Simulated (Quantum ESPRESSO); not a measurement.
The system is RbBi.

```
CELL_PARAMETERS angstrom
4.68527 0.00000 0.00000
0.00000 4.68527 0.00000
0.00000 0.00000 3.85888
ATOMIC_POSITIONS crystal
Bi 0.00000 0.00000 0.00000
Rb 0.50000 0.50000 0.50000
```

The cell comes from a database or a generator and needn't be the stable form of this composition.

* Program: Quantum ESPRESSO 7.5
* Task: single point
* Functional: PBE
* Potentials or basis: SSSP 1.3 efficiency PBE
* Cutoff: 816 eV
* Density cutoff: 5987 eV
* k mesh: 6 × 6 × 7
* Occupations: fermi-dirac, width 0.05 eV
* Spin: no spin polarisation

On this cell: pressure -0.4 GPa; largest force under 0.003 eV/Å; band gap on the k mesh none (metal or under the smearing width).

The same run follows on a disturbed copy (atoms moved at random, drawn with an rms of 0.05 Å):

```
Bi Rb
1.0
     4.68527    0.00000    0.00000
     0.00000    4.68527    0.00000
     0.00000    0.00000    3.85888
Bi Rb
1 1
Direct
  0.00093 0.00407 0.00317
  0.51257 0.49505 0.48295
```

**Question.** What does the disturbed cell give?

**Answer.** The energy (extrapolated to zero smearing) moves by +3.6 meV/atom; pressure -0.4 GPa; largest force 0.140 eV/Å; band gap on the k mesh none (metal or under the smearing width).

Forces in eV/Å, atoms in the order of the input:
```
Bi   0.088 -0.068 -0.085
Rb  -0.088  0.068  0.085
```

Stress tensor (GPa, compression positive):
```
 0.27 -0.02 -0.03
-0.02  0.28  0.02
-0.03  0.02 -1.74
```

Caveats: spin-orbit coupling is left out, which moves the levels of the heavy elements.

Timing: of two timed runs behind this (PBE single point; inputs of 2 atoms), the shorter needed 99 s of wall time and the longer 4.3 min, on one thread of AMD EPYC 7571. Launch command of the longer: `OMP_NUM_THREADS=1 pw.x -in pw.in > pw.out`. The hosts were shared with other jobs, which can slow a run.
